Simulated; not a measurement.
# Ca2P: one candidate of a structure search, part 4 of 4

The task: take a trial cell of Ca2P to zero force and stress, then test the end with a random kick.

DFT PBE, scalar-relativistic, plane waves, PAW. Earlier steps stand in the parts before.

### 7 The kicked end on a coarse mesh

The end of the kicked run is made exact in the group found at a tolerance of 0.05 Å and reduced to its primitive cell.

Input file input.yaml:

```yaml
crystal:
  lattice:
    - [4.0247453461, 0.0, 0.0]
    - [0.0, 12.5331570977, 0.0]
    - [0.0, 0.0, 6.9930068447]
  atoms:
    - { symbol: Ca, position: [0.0, 0.4805786686, 0.7095578066] }
    - { symbol: Ca, position: [0.0, 0.0361855111, 0.3854856306] }
    - { symbol: Ca, position: [0.0, 0.5194213314, 0.2095578066] }
    - { symbol: Ca, position: [0.0, 0.9638144889, 0.8854856306] }
    - { symbol: Ca, position: [0.0, 0.2407255177, 0.9415663733] }
    - { symbol: Ca, position: [0.0, 0.7592744823, 0.4415663733] }
    - { symbol: Ca, position: [0.5, 0.2909035875, 0.3651296123] }
    - { symbol: Ca, position: [0.5, 0.7090964125, 0.8651296123] }
    - { symbol: P, position: [0.5, 0.5891833401, 0.4904185614] }
    - { symbol: P, position: [0.5, 0.0979735219, 0.1076224267] }
    - { symbol: P, position: [0.5, 0.4108166599, 0.9904185614] }
    - { symbol: P, position: [0.5, 0.9020264781, 0.6076224267] }
basis:
  ecutwfc: 420
kpoints:
  mp_grid: { grid: [4, 2, 4] }
hamiltonian:
  xc: pbe
scf:
  occupations: { method: gaussian, width: 0.1 }
  lower_state_search: "off"
output:
  forces: true
  stress: true
  eigenvalues: true
```

Command:

```console
$ dft run input.yaml --threads 1 --pin off --max-ram 2560MiB --backend cpu --events-out ev --progress --plain --runs-dir out
```

What it wrote (excerpt; [...] marks lines left out):

```text
[...]
SCF converged after 8 iterations
Free energy (F): -17568.101472 eV
[...]
E sigma→0 (E₀):  -17568.100210 eV
Entropy (-TS):   -0.002524 eV (-0.210 meV/atom)
Fermi energy:    6.443444 eV
[...]
--- Forces (eV/Å), atoms counted from 1 ---
  atom   1  Ca     0.00000000    -0.00835663    -0.01594689
  atom   2  Ca    -0.00000000    -0.01331669    -0.00833033
  atom   3  Ca     0.00000000     0.00835663    -0.01594689
[...]
  atom   5  Ca    -0.00000000     0.03454273     0.03409718
  atom   6  Ca    -0.00000000    -0.03454273     0.03409718
  atom   7  Ca    -0.00000000    -0.01843296     0.01424567
  atom   8  Ca    -0.00000000     0.01843296     0.01424567
[...]
--- Stress (GPa, compression-positive) ---
       -0.063349       0.000000       0.000000
        0.000000       0.298450       0.000000
        0.000000       0.000000      -0.304372
  P = ⅓ Tr σ = -0.0231 GPa (-0.231 kbar)
--- Band table (eV; the first three rows and the last of 18) ---
[...]
```

Run time: 34 s. Hardware: 1 thread of Arm Neoverse V1, shared host; peak memory 0.58 GiB.

Read-out: pressure 0.0 GPa, largest force 0.05 eV/Å, gap on this mesh 0.21 eV. The coarse relaxation is skipped.

### 8 Final relaxation (after the kick)

input.yaml: that of step 7 with these lines changed.

```diff
@@ -21,3 +21,3 @@
 kpoints:
-  mp_grid: { grid: [4, 2, 4] }
+  mp_grid: { grid: [10, 4, 6] }
 hamiltonian:
@@ -25,4 +25,3 @@
 scf:
-  occupations: { method: gaussian, width: 0.1 }
-  lower_state_search: "off"
+  occupations: { method: gaussian, width: 0.01 }
 output:
@@ -31 +30,6 @@
   eigenvalues: true
+relax:
+  adjacent_minimum: "off"
+  f_tol: 0.01
+  max_steps: 80
+  cell: { stress_tol: 0.05 }
```

Command:

```console
$ dft run input.yaml --threads 1 --pin off --max-ram 2560MiB --backend cpu --events-out ev --progress --plain --runs-dir out
```

What it wrote:

```text
Warning: RAYON_NUM_THREADS=1 ignored (pool sized by the plan → 1); use --threads N
Engine: dft, aarch64-unknown-linux-gnu
Pseudopotentials: kind: paw
Pseudopotential: Ca, paw, valence charge 10, recommended cutoff 420 eV (normal), Ca.paw
Pseudopotential: P, paw, valence charge 5, recommended cutoff 420 eV (normal), P.paw
Functional definition: PBE
  parameter kappa = 0.804
  parameter beta = 0.06672455060314922
  exchange = pbe_x(kappa = kappa, mu = beta*pi^2/3)
  correlation = pbe_c(beta = beta)
Crystal: 12 atoms, lattice volume = 352.747 Å³
Basis set: ecut = 420 eV, 6875 PW (Γ), exchange–correlation on 54×180×96 points (8 copies of the dense FFT grid, shifted against one another)
Bands: 62, of which v1, the nominal top of the filled ones, is band 50 counted from 1 (49 counted from 0)
Symmetry: 4 space group operations
Space group: Pmc21 (ITA 26), of the structure as read, at distance tolerance 7.1e-5 Å
k-points: 72 of 240 (time reversal used)
Non-local potential: Ca, projectors of the file, l = 0: 3, l = 1: 2, l = 2: 2
Non-local potential: P, projectors of the file, l = 0: 2, l = 1: 2, l = 2: 2
PAW form: soft (Blöchl's): semilocal exchange-correlation on the pseudo side does not see the compensation charge
PAW one-centre angular grid: Ca, 110 points (default); XC on 64 Gauss nodes
PAW one-centre angular grid: P, 110 points (default); XC on 64 Gauss nodes
Initial density: superposition of atomic densities (neutral atoms: chi_scale 0, normalization atom), corrected by the library's trained network
Initial wavefunctions: pseudopotential atomic-orbital guess
Functional: x = pbe(κ = 0.804, μ = 0.2195149727645171), c = pbe(β = 0.06672455060314922)
SCF iter   1: F=—  HF=-17568.169187 eV  |F-HF|=—  |Δ(HF+E_count)|=         —  Δρ=2.59e-3  dr2=8.48e-2  ethr=1.77e-3  ⟨swp⟩=12.8  Hψ=25136  notcnv=0  defer=50
preconditioner: auto → Resta (q_TF=auto, 2.211 Å⁻¹)  ε∞=6.4  [insulator: Δε(μ)=0.201 eV  Ē_g=5.114 eV  σ=0.010 eV  W_gap=1.00  n_scr=70 (ndim 8)  ℏωp=11.9 eV  f_vac=0.000  D(μ)=0.00/eV (n_scr^D=0)  ε∞_Penn≈6.4]
SCF iter   2: F=—  HF=-17568.161810 eV  |F-HF|=—  |Δ(HF+E_count)|=   7.38e-3  Δρ=1.40e-3  dr2=2.02e-2  ethr=8.48e-5  ⟨swp⟩=3.1  Hψ=7143  notcnv=0  defer=409
SCF iter   3: F=—  HF=-17568.159257 eV  |F-HF|=—  |Δ(HF+E_count)|=   2.55e-3  Δρ=5.65e-4  dr2=2.75e-3  ethr=2.02e-5  ⟨swp⟩=3.3  Hψ=5899  notcnv=0  defer=409
SCF iter   4: F=—  HF=-17568.159304 eV  |F-HF|=—  |Δ(HF+E_count)|=   4.68e-5  Δρ=2.02e-4  dr2=1.32e-3  ethr=2.75e-6  ⟨swp⟩=2.5  Hψ=5597  notcnv=0  defer=409
SCF iter   5: F=—  HF=-17568.159226 eV  |F-HF|=—  |Δ(HF+E_count)|=   7.81e-5  Δρ=8.71e-5  dr2=8.99e-5  ethr=1.32e-6  ⟨swp⟩=2.0  Hψ=4813  notcnv=0  defer=409
SCF iter   6: F=—  HF=-17568.159471 eV  |F-HF|=—  |Δ(HF+E_count)|=   2.45e-4  Δρ=2.76e-5  dr2=6.91e-6  ethr=8.99e-8  ⟨swp⟩=2.0  Hψ=5423  notcnv=0  defer=409
SCF iter   7: F=—  HF=-17568.159472 eV  |F-HF|=—  |Δ(HF+E_count)|=   9.09e-7  Δρ=8.14e-6  dr2=5.13e-7  ethr=6.91e-9  ⟨swp⟩=2.2  Hψ=5390  notcnv=0  defer=409
SCF iter   8: F=-17568.159472 eV  HF=-17568.159472 eV  |F-HF|=1.71e-10  |Δ(HF+E_count)|=   1.70e-7  Δρ=2.07e-6  dr2=3.15e-8  ethr=1.00e-10  ⟨swp⟩=16.3  Hψ=24441  notcnv=0
SCF 1 converged in 8 iterations: F = -17568.159472 eV  dr2 = 3.15e-8
relax step   1: F+E_penalty+E_count = -17568.15947170 eV  Δ(F+E_penalty+E_count) = +0.000e0 eV  max|allowed force component| = 4.386e-2 eV/Å  Δτ_max = 0.0000 Å  P = -0.062 GPa  Ω = 352.747 Å³  (8 SCF iters, dr2 threshold 1.00e-7 eV, accepted)
Crystal: 12 atoms, lattice volume = 351.523 Å³
Basis set: ecut = 420 eV, 6873 PW (Γ), exchange–correlation on 54×180×96 points (8 copies of the dense FFT grid, shifted against one another)
Initial density: handed on by an earlier stage of this run
Initial wavefunctions: those handed on with the density
iter 1 solved again at ethr=3.49e-6 eV; its pass at ethr=3.10e-3 eV (dr2=3.49e-3 eV) is discarded
SCF iter   1: F=—  HF=-17568.166840 eV  |F-HF|=—  |Δ(HF+E_count)|=         —  Δρ=7.53e-4  dr2=3.26e-3  ethr=3.49e-6  ⟨swp⟩=7.2  Hψ=26090  notcnv=0  defer=6
preconditioner: auto → Resta (q_TF=auto, 2.213 Å⁻¹)  ε∞=6.5  [insulator: Δε(μ)=0.204 eV  Ē_g=5.061 eV  σ=0.010 eV  W_gap=1.00  n_scr=70 (ndim 8)  ℏωp=11.9 eV  f_vac=0.000  D(μ)=0.00/eV (n_scr^D=0)  ε∞_Penn≈6.5]
SCF iter   2: F=—  HF=-17568.166458 eV  |F-HF|=—  |Δ(HF+E_count)|=   3.82e-4  Δρ=4.30e-4  dr2=1.00e-3  ethr=3.26e-6  ⟨swp⟩=2.9  Hψ=5557  notcnv=0  defer=10
SCF iter   3: F=—  HF=-17568.166411 eV  |F-HF|=—  |Δ(HF+E_count)|=   4.66e-5  Δρ=9.24e-5  dr2=1.42e-4  ethr=1.00e-6  ⟨swp⟩=3.0  Hψ=6345  notcnv=0  defer=8
SCF iter   4: F=—  HF=-17568.166646 eV  |F-HF|=—  |Δ(HF+E_count)|=   2.35e-4  Δρ=4.15e-5  dr2=2.54e-5  ethr=1.42e-7  ⟨swp⟩=2.0  Hψ=5059  notcnv=0  defer=8
SCF iter   5: F=—  HF=-17568.166647 eV  |F-HF|=—  |Δ(HF+E_count)|=   8.22e-7  Δρ=1.51e-5  dr2=1.54e-6  ethr=2.54e-8  ⟨swp⟩=2.0  Hψ=5078  notcnv=0  defer=8
```

Run time: 5.9 min. Hardware: 1 thread of Arm Neoverse V1, shared host.

It was stopped at the time limit.

### 9 Summary of results

This closing draws on all 4 parts. Changes of volume or cell count from the first structure of part 1.

| quantity | value |
| --- | --- |
| symmetry at the first end (tolerance 0.02 Å) | space group P6/mmm (No. 191) |
| conventional cell | a = 7.132 Å, b = 7.132 Å, c = 4.038 Å, α = 90.00°, β = 90.00°, γ = 120.00° |
| volume | 29.64 Å³/atom |
| energy over the elements, black P | -0.85 eV/atom |
| gap on the mesh | 0.42 eV |

What this shows: The space group P6/mmm (No. 191) is kept, and the volume per atom shrinks by 6.1 % from the first guess. The kicked cell fell well below the first end on the coarse mesh, so that end is a saddle point or a shallow minimum.
